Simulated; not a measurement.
# Al2CdS4: a jump into a vacancy on the S sites, part 3 of 3

Aim: for Al2CdS4, estimate the barrier for vacancy migration on the S sites.

DFT PBE, scalar-relativistic, plane waves, PAW. Earlier steps stand in the parts before.

## Step 6: Half-way on the straight line, unrelaxed

input.yaml reads:

```yaml
crystal:
  lattice:
    - [2.8175422619, -2.8175422619, -5.1369389462]
    - [-5.6350845237, -5.6350845237, 0.0]
    - [-2.8175422619, 8.4526267856, -5.1369389462]
  atoms:
    - { symbol: Al, position: [0.1765510596, 0.4490913056, 0.3176854487] }
    - { symbol: Al, position: [0.8501280787, 0.0834360139, 0.6616020161] }
    - { symbol: Al, position: [0.4903083131, 0.7481965907, 1.0036581941] }
    - { symbol: Al, position: [-0.0170808274, -0.0343976367, -0.0402111115] }
    - { symbol: Al, position: [0.6649690496, 0.6689947277, 0.3346437494] }
    - { symbol: Al, position: [0.3685899702, 0.3171419156, 0.688496211] }
    - { symbol: Cd, position: [0.6163850123, 0.1610042567, 0.3450004027] }
    - { symbol: Cd, position: [0.3771385743, 0.8706324433, 0.6864771736] }
    - { symbol: Cd, position: [-0.0110344367, 0.4870710278, -0.0080768909] }
    - { symbol: S, position: [0.4808447582, 0.3957484786, 0.2535985173] }
    - { symbol: S, position: [0.1682980218, 0.0658530555, 0.5772799626] }
    - { symbol: S, position: [0.7999009009, 0.7150476534, 0.9115270252] }
    - { symbol: S, position: [0.991500266, 0.6353740331, 0.2636106573] }
    - { symbol: S, position: [0.6827995182, 0.3063856218, 0.6105389809] }
    - { symbol: S, position: [0.3212179575, 0.9617748375, 0.9430400282] }
    - { symbol: S, position: [0.8152054031, 0.1701333846, 0.8975538727] }
    - { symbol: S, position: [0.4788834797, 0.8437750139, 0.2415472685] }
    - { symbol: S, position: [0.0845857055, 0.3309297868, 0.4133804712] }
    - { symbol: S, position: [0.7125360094, 0.7928454255, 0.5748599443] }
    - { symbol: S, position: [0.3549533082, 0.4594897837, 0.9171079563] }
total_charge: 2
basis:
  ecutwfc: 420
kpoints:
  mp_grid: { grid: [4, 4, 4] }
hamiltonian:
  xc: pbe
scf:
  occupations: { method: gaussian, width: 0.05 }
output:
  forces: true
  stress: true
  eigenvalues: true
  write_density: true
  write_potential: true
  elf: true
  volumetric_format: npy
```

The run is started by

```bash
> dft run input.yaml --threads 4 --pin off --max-ram 9216MiB --backend cpu --events-out ev --progress --plain --runs-dir out
```

The log of the run, shortened:

```text
Warning: RAYON_NUM_THREADS=4 ignored (pool sized by the plan → 4); use --threads N
[...]
Pseudopotentials: kind: paw
Pseudopotential: Al, paw, valence charge 3, recommended cutoff 420 eV (normal), Al.paw
Pseudopotential: Cd, paw, valence charge 20, recommended cutoff 420 eV (normal), Cd.paw
Pseudopotential: S, paw, valence charge 6, recommended cutoff 420 eV (normal), S.paw
Functional definition: PBE
[...]
Crystal: 20 atoms, lattice volume = 489.358 Å³
[...]
  atom   5  Al     0.65946885     0.07361055     0.05654556
  atom   6  Al     0.58220089    -0.25769760     0.59060864
  atom   7  Cd    -0.36203635    -0.28618419    -0.20332225
  atom   8  Cd    -0.16564887    -0.40685769     0.16175846
[...]
--- Stress (GPa, compression-positive) ---
        2.202419       0.812780      -0.520109
        0.812764      11.218321      -0.386789
       -0.520092      -0.386777       1.029112
  P = ⅓ Tr σ = 4.8166 GPa (48.166 kbar)
--- Band table (eV; the first three rows and the last of 36) ---
[...]
```

Run time: 31 s. Hardware: 4 threads of INTEL XEON PLATINUM 8581C at 2.30GHz (Emerald Rapids), shared host; peak memory 2 GiB.

Density in a lattice plane of the grid's cell (edges 7.97 and 10.28 Å, at 0.355 of the third edge), which holds Al and Cd and S.

Ten even steps from '0' (0.01 e/Å³) to '9' (19.67 e/Å³):
```
000000000000000000
000000000000000000
000000000000000000
000000000000000000
000000000000000021
000000000000000693
000000000000001650
000000000000000000
000000000000000000
000000000000000000
000000000000000000
000000000000000000
000000000000000000
000000000000000000
000000000000000000
000000000000000000
000000000000000000
000000000000000000
000000000000000000
000000000000000000
```
Columns run along the first of these edges and rows up along the second, over one cell in 18 and 20 even steps from the bottom left corner. Atoms in the plane (fractional): Al at (0.32, 0.69), Cd at (0.87, 0.69), S at (0.46, 0.92).

ELF in the same plane.

Values, 12 rows by 10 columns:
```
0.77 0.79 0.02 0.77 0.69 0.23 0.84 0.26 0.81 0.64
0.44 0.07 0.05 0.73 0.88 0.80 0.38 0.10 0.55 0.66
0.25 0.11 0.19 0.27 0.66 0.57 0.03 0.07 0.21 0.48
0.16 0.52 0.64 0.14 0.17 0.13 0.01 0.15 0.55 0.69
0.48 0.61 0.43 0.23 0.17 0.05 0.02 0.13 0.27 0.17
0.41 0.23 0.05 0.09 0.14 0.08 0.02 0.04 0.06 0.11
0.02 0.01 0.04 0.12 0.13 0.27 0.16 0.02 0.01 0.03
0.46 0.05 0.04 0.16 0.73 0.83 0.24 0.04 0.58 0.80
0.49 0.03 0.09 0.70 0.89 0.71 0.05 0.43 0.91 0.91
0.04 0.01 0.15 0.78 0.80 0.22 0.02 0.57 0.85 0.62
0.52 0.52 0.03 0.18 0.05 0.14 0.10 0.22 0.39 0.18
0.79 0.91 0.10 0.07 0.85 0.82 0.79 0.33 0.61 0.88
```
Columns run along the first of these edges and rows up along the second, over one cell in 10 and 12 even steps from the bottom left corner. Atoms in the plane (fractional): Al at (0.32, 0.69), Cd at (0.87, 0.69), S at (0.46, 0.92).

Both are smooth fields of the valence electrons: close to the nuclei they are not physical.

The highest ELF values outside the cores: 0.94 beside S, off the lines to its neighbours, 0.9 Å from S; 0.92 on the S–Al line, 1.0 Å from S; 0.91 on the Al–S line, 1.1 Å from Al.

## Step 7: Band of images

The two relaxed ends go in as crystal.atoms and final_atoms; 3 inner images and the ends make 5 in all. The order of the saddle is not checked (order_check: false).

input.yaml reads:

```yaml
crystal:
  lattice:
    - [2.8175422619, -2.8175422619, -5.1369389462]
    - [-5.6350845237, -5.6350845237, 0.0]
    - [-2.8175422619, 8.4526267856, -5.1369389462]
  atoms:
    - { symbol: Al, position: [0.211125225, 0.5026907942, 0.3717540364] }
    - { symbol: Al, position: [0.8367427083, 0.0884160755, 0.6596971736] }
    - { symbol: Al, position: [0.4934963049, 0.7406156622, 0.9978056792] }
    - { symbol: Al, position: [-0.0090460127, -0.0619153587, -0.0763979881] }
    - { symbol: Al, position: [0.674143511, 0.6662733983, 0.3375289701] }
    - { symbol: Al, position: [0.3385290043, 0.3400435034, 0.6723972129] }
    - { symbol: Cd, position: [0.5836535327, 0.1598172588, 0.3529668489] }
    - { symbol: Cd, position: [0.3505326337, 0.8587512554, 0.674126444] }
    - { symbol: Cd, position: [0.0138098581, 0.4728810949, -0.0032914539] }
    - { symbol: S, position: [0.4818444032, 0.3929554114, 0.2496947579] }
    - { symbol: S, position: [0.1543551117, 0.0699204097, 0.5764074764] }
    - { symbol: S, position: [0.812532118, 0.7016999612, 0.9159474226] }
    - { symbol: S, position: [0.9963810986, 0.6308092747, 0.2644654318] }
    - { symbol: S, position: [0.6712817298, 0.3114947354, 0.6105043737] }
    - { symbol: S, position: [0.3322967235, 0.964768705, 0.9437356794] }
    - { symbol: S, position: [0.8169308791, 0.1648449403, 0.8985611958] }
    - { symbol: S, position: [0.4863706949, 0.8348280991, 0.2367029587] }
    - { symbol: S, position: [0.1588273562, 0.5332989894, 0.5874404858] }
    - { symbol: S, position: [0.7023143914, 0.7981959306, 0.5768890152] }
    - { symbol: S, position: [0.3675479275, 0.4508389212, 0.9117464757] }
total_charge: 2
basis:
  ecutwfc: 420
kpoints:
  mp_grid: { grid: [4, 4, 4] }
hamiltonian:
  xc: pbe
scf:
  occupations: { method: gaussian, width: 0.05 }
output:
  forces: true
neb:
  images: 3
  f_tol: 0.05
  max_iterations: 60
  order_check: false
  final_atoms:
    - { symbol: Al, position: [0.1419768943, 0.395491817, 0.2636168609] }
    - { symbol: Al, position: [0.8635134492, 0.0784559522, 0.6635068587] }
    - { symbol: Al, position: [0.4871203214, 0.7557775192, 1.009510709] }
    - { symbol: Al, position: [-0.0251156422, -0.0068799147, -0.0040242349] }
    - { symbol: Al, position: [0.6557945882, 0.6717160572, 0.3317585286] }
    - { symbol: Al, position: [0.3986509361, 0.2942403278, 0.7045952091] }
    - { symbol: Cd, position: [0.6491164919, 0.1621912546, 0.3370339566] }
    - { symbol: Cd, position: [0.4037445148, 0.8825136311, 0.6988279033] }
    - { symbol: Cd, position: [-0.0358787315, 0.5012609607, -0.012862328] }
    - { symbol: S, position: [0.4798451132, 0.3985415459, 0.2575022766] }
    - { symbol: S, position: [0.1822409319, 0.0617857013, 0.5781524488] }
    - { symbol: S, position: [0.7872696839, 0.7283953456, 0.9071066278] }
    - { symbol: S, position: [0.9866194333, 0.6399387916, 0.2627558828] }
    - { symbol: S, position: [0.6943173067, 0.3012765082, 0.610573588] }
    - { symbol: S, position: [0.3101391915, 0.9587809701, 0.9423443771] }
    - { symbol: S, position: [0.813479927, 0.1754218289, 0.8965465496] }
    - { symbol: S, position: [0.4713962645, 0.8527219287, 0.2463915783] }
    - { symbol: S, position: [0.0103440548, 0.1285605842, 0.2393204565] }
    - { symbol: S, position: [0.7227576274, 0.7874949204, 0.5728308734] }
    - { symbol: S, position: [0.3423586888, 0.4681406462, 0.9224694369] }
```

The run is started by

```bash
> dft run input.yaml --threads 4 --pin off --max-ram 9216MiB --backend cpu --events-out ev --progress --plain --runs-dir out
```

The log of the run, shortened:

```text
Warning: neb: disabling space-group detection — the band's intermediate images generally break the endpoint symmetry, so no spatial operation reduces the k-mesh or symmetrises the density, except that a semilocal band can use its path's symmetry ahead of convergence; time reversal is [...]
Warning: RAYON_NUM_THREADS=4 ignored (pool sized by the plan → 4); use --threads N
[...]
Pseudopotentials: kind: paw
Pseudopotential: Al, paw, valence charge 3, recommended cutoff 420 eV (normal), Al.paw
Pseudopotential: Cd, paw, valence charge 20, recommended cutoff 420 eV (normal), Cd.paw
[...]
SCF iter   1: F=—  HF=-37942.115809 eV  |F-HF|=—  |Δ(HF+E_count)|=         —  Δρ=3.79e-2  dr2=8.71e0  ethr=1.77e-3  ⟨swp⟩=7.3  Hψ=14810  notcnv=0  defer=89
[...]
NSCF: frozen V_eff on 36 k-points
NEB image 4
[...]
NSCF: frozen V_eff on 36 k-points
NEB end point (image 0): max|allowed force component| = 1.480e-2 eV/Å (the criterion of neb.relax_end_points is 1.000e-2)
NEB end point (image 4): max|allowed force component| = 9.395e-3 eV/Å (the criterion of neb.relax_end_points is 1.000e-2)
NEB image 1
[...]
NEB image 2
[...]
SCF iter  10: F=-37934.489688 eV  HF=-37934.489688 eV  |F-HF|=1.66e-8  |Δ(HF+E_count)|=   3.36e-7  Δρ=1.60e-6  dr2=2.54e-8  ethr=7.04e-11  ⟨swp⟩=4.3  Hψ=10621  notcnv=0
[...]
NEB image 3
```

## Step 8: More of the same log: band between the two ends

Output, continued, shortened:

```text
SCF iter   1: F=—  HF=-37939.796634 eV  |F-HF|=—  |Δ(HF+E_count)|=         —  Δρ=3.80e-2  dr2=8.98e0  ethr=1.77e-3  ⟨swp⟩=7.1  Hψ=14523  notcnv=0  defer=175
[...]
NEB iter   1: max|band force component| = 1.481e1 eV/Å  barrier→ = 4.4694 eV  barrier← = 4.3975 eV  Δτ_max = 0.2000 Å  (50 SCF iters)
[...]
NEB iter   5: max|band force component| = 5.830e-1 eV/Å  barrier→ = 1.2239 eV  barrier← = 1.1520 eV  CI = image 2  Δτ_max = 0.1945 Å  (24 SCF iters)
[...]
NEB iter   6: max|band force component| = 5.735e-1 eV/Å  barrier→ = 1.3455 eV  barrier← = 1.2736 eV  CI = image 2  Δτ_max = 0.1954 Å  (24 SCF iters)
[...]
[...]
```

## Step 9: The log goes on: band between the two ends

Output, continued, shortened:

```text
NEB iter   7: max|band force component| = 2.550e-1 eV/Å  barrier→ = 1.4442 eV  barrier← = 1.3723 eV  CI = image 2  Δτ_max = 0.0941 Å  (24 SCF iters)
[...]
NEB iter   9: max|band force component| = 6.682e-2 eV/Å  barrier→ = 1.4287 eV  barrier← = 1.3567 eV  CI = image 2  Δτ_max = 0.0138 Å  (19 SCF iters)
[...]
    - { symbol: S, position: [0.7983814948156791, 0.17671781716025356, 0.9124925621478135] }
    - { symbol: S, position: [0.5105910266527808, 0.8747624234578137, 0.2515363408376402] }
    - { symbol: S, position: [0.08978236508510529, 0.22153698134243316, 0.3606692911401569] }
    - { symbol: S, position: [0.7020199115159598, 0.7858823069646625, 0.5807480767015538] }
    - { symbol: S, position: [0.3194348037866921, 0.4763763436403571, 0.895177661776619] }
```

Run time: 13 min. Hardware: 4 threads of INTEL XEON PLATINUM 8581C at 2.30GHz (Emerald Rapids), shared host; peak memory 4.6 GiB.

## Step 10: The path

How the band settled:

| iteration | largest band force (eV/Å) | highest image (eV) |
| --- | --- | --- |
| 1 | 14.811 | 4.469 |
| 2 | 3.275 | 1.988 |
| 3 | 1.328 | 1.414 |
| 4 | 0.484 | 1.140 |
| 5 | 0.583 | 1.224 |
| 6 | 0.573 | 1.345 |
| 7 | 0.255 | 1.444 |
| 8 | 0.215 | 1.434 |
| 9 | 0.067 | 1.429 |
| 10 | 0.024 | 1.427 |

The final band; the path length counts the moves of all atoms, and energies start from image 0:

| image | path (Å) | energy (eV) | atom 18: x, y, z (Å) |
| --- | --- | --- | --- |
| 0 | 0.000 | 0.000 | -4.21, 1.51, -3.83 |
| 1 | 1.657 | 0.720 | -3.29, 1.65, -3.07 |
| 2 | 3.314 | 1.427 | -2.01, 1.55, -2.31 |
| 3 | 4.305 | 0.533 | -1.54, 1.29, -1.71 |
| 4 | 5.296 | 0.072 | -1.37, 1.27, -1.28 |

The highest image, positions (Å) and true forces (eV/Å):

```xyz
20
Lattice="2.818 -2.818 -5.137 -5.635 -5.635 0.000 -2.818 8.453 -5.137" Properties=species:S:1:pos:R:3:forces:R:3 pbc="T T T" image=2
Al   -2.782   -0.444   -2.514    0.000    0.015    0.004
Al   -0.024    2.910   -7.693   -0.005   -0.020    0.008
Al   -5.749    2.937   -7.698    0.012    0.010    0.008
Al    0.259   -0.077    0.347    0.007    0.003    0.003
Al   -2.888   -2.936   -5.217   -0.013    0.006    0.000
Al   -2.590    3.033   -5.152    0.008    0.001    0.007
Cd   -0.099   -0.162   -5.356   -0.003   -0.007    0.013
Cd   -5.916   -0.087   -5.640    0.000    0.009   -0.010
Cd   -2.864   -2.708    0.104    0.002    0.007    0.005
S    -1.540   -1.714   -3.870    0.004    0.003   -0.001
S    -1.474    4.368   -3.770   -0.008   -0.011   -0.003
S    -4.355    1.443   -8.708   -0.007   -0.006   -0.002
S    -1.633   -4.296   -6.607    0.010   -0.001   -0.006
S    -1.543    1.650   -6.541    0.001    0.007   -0.012
S    -7.353    1.731   -6.576   -0.003   -0.001    0.007
S    -1.317    4.468   -8.789   -0.009    0.001   -0.003
S    -4.199   -4.242   -3.915    0.001    0.006   -0.001
S    -2.012    1.547   -2.314   -0.001   -0.020   -0.009
S    -4.087   -1.498   -6.590    0.011   -0.001    0.003
S    -4.307    3.982   -6.239   -0.008   -0.002   -0.010
```

## Step 11: Outcome

This closing draws on all 3 parts.

| quantity | value |
| --- | --- |
| half-way point above the relaxed vacancy | 0.00 eV (the atom slid off) |
| straight-line midpoint, unrelaxed | 4.47 eV |
| highest image above the first end | 1.427 eV |
| above the second end | 1.355 eV |
| second end above the first | 0.072 eV |
| iterations | 10 |

**Reading.** Symmetry does not hold the atom half-way: it slid along the path while relaxing, so that start gives no barrier. The barrier reads 1.43 eV, 55 times kT at 300 K. That the top is a first-order saddle was not checked. A cell of 20 atoms lets the vacancy feel its images, and no correction for its charge of +2 is applied.
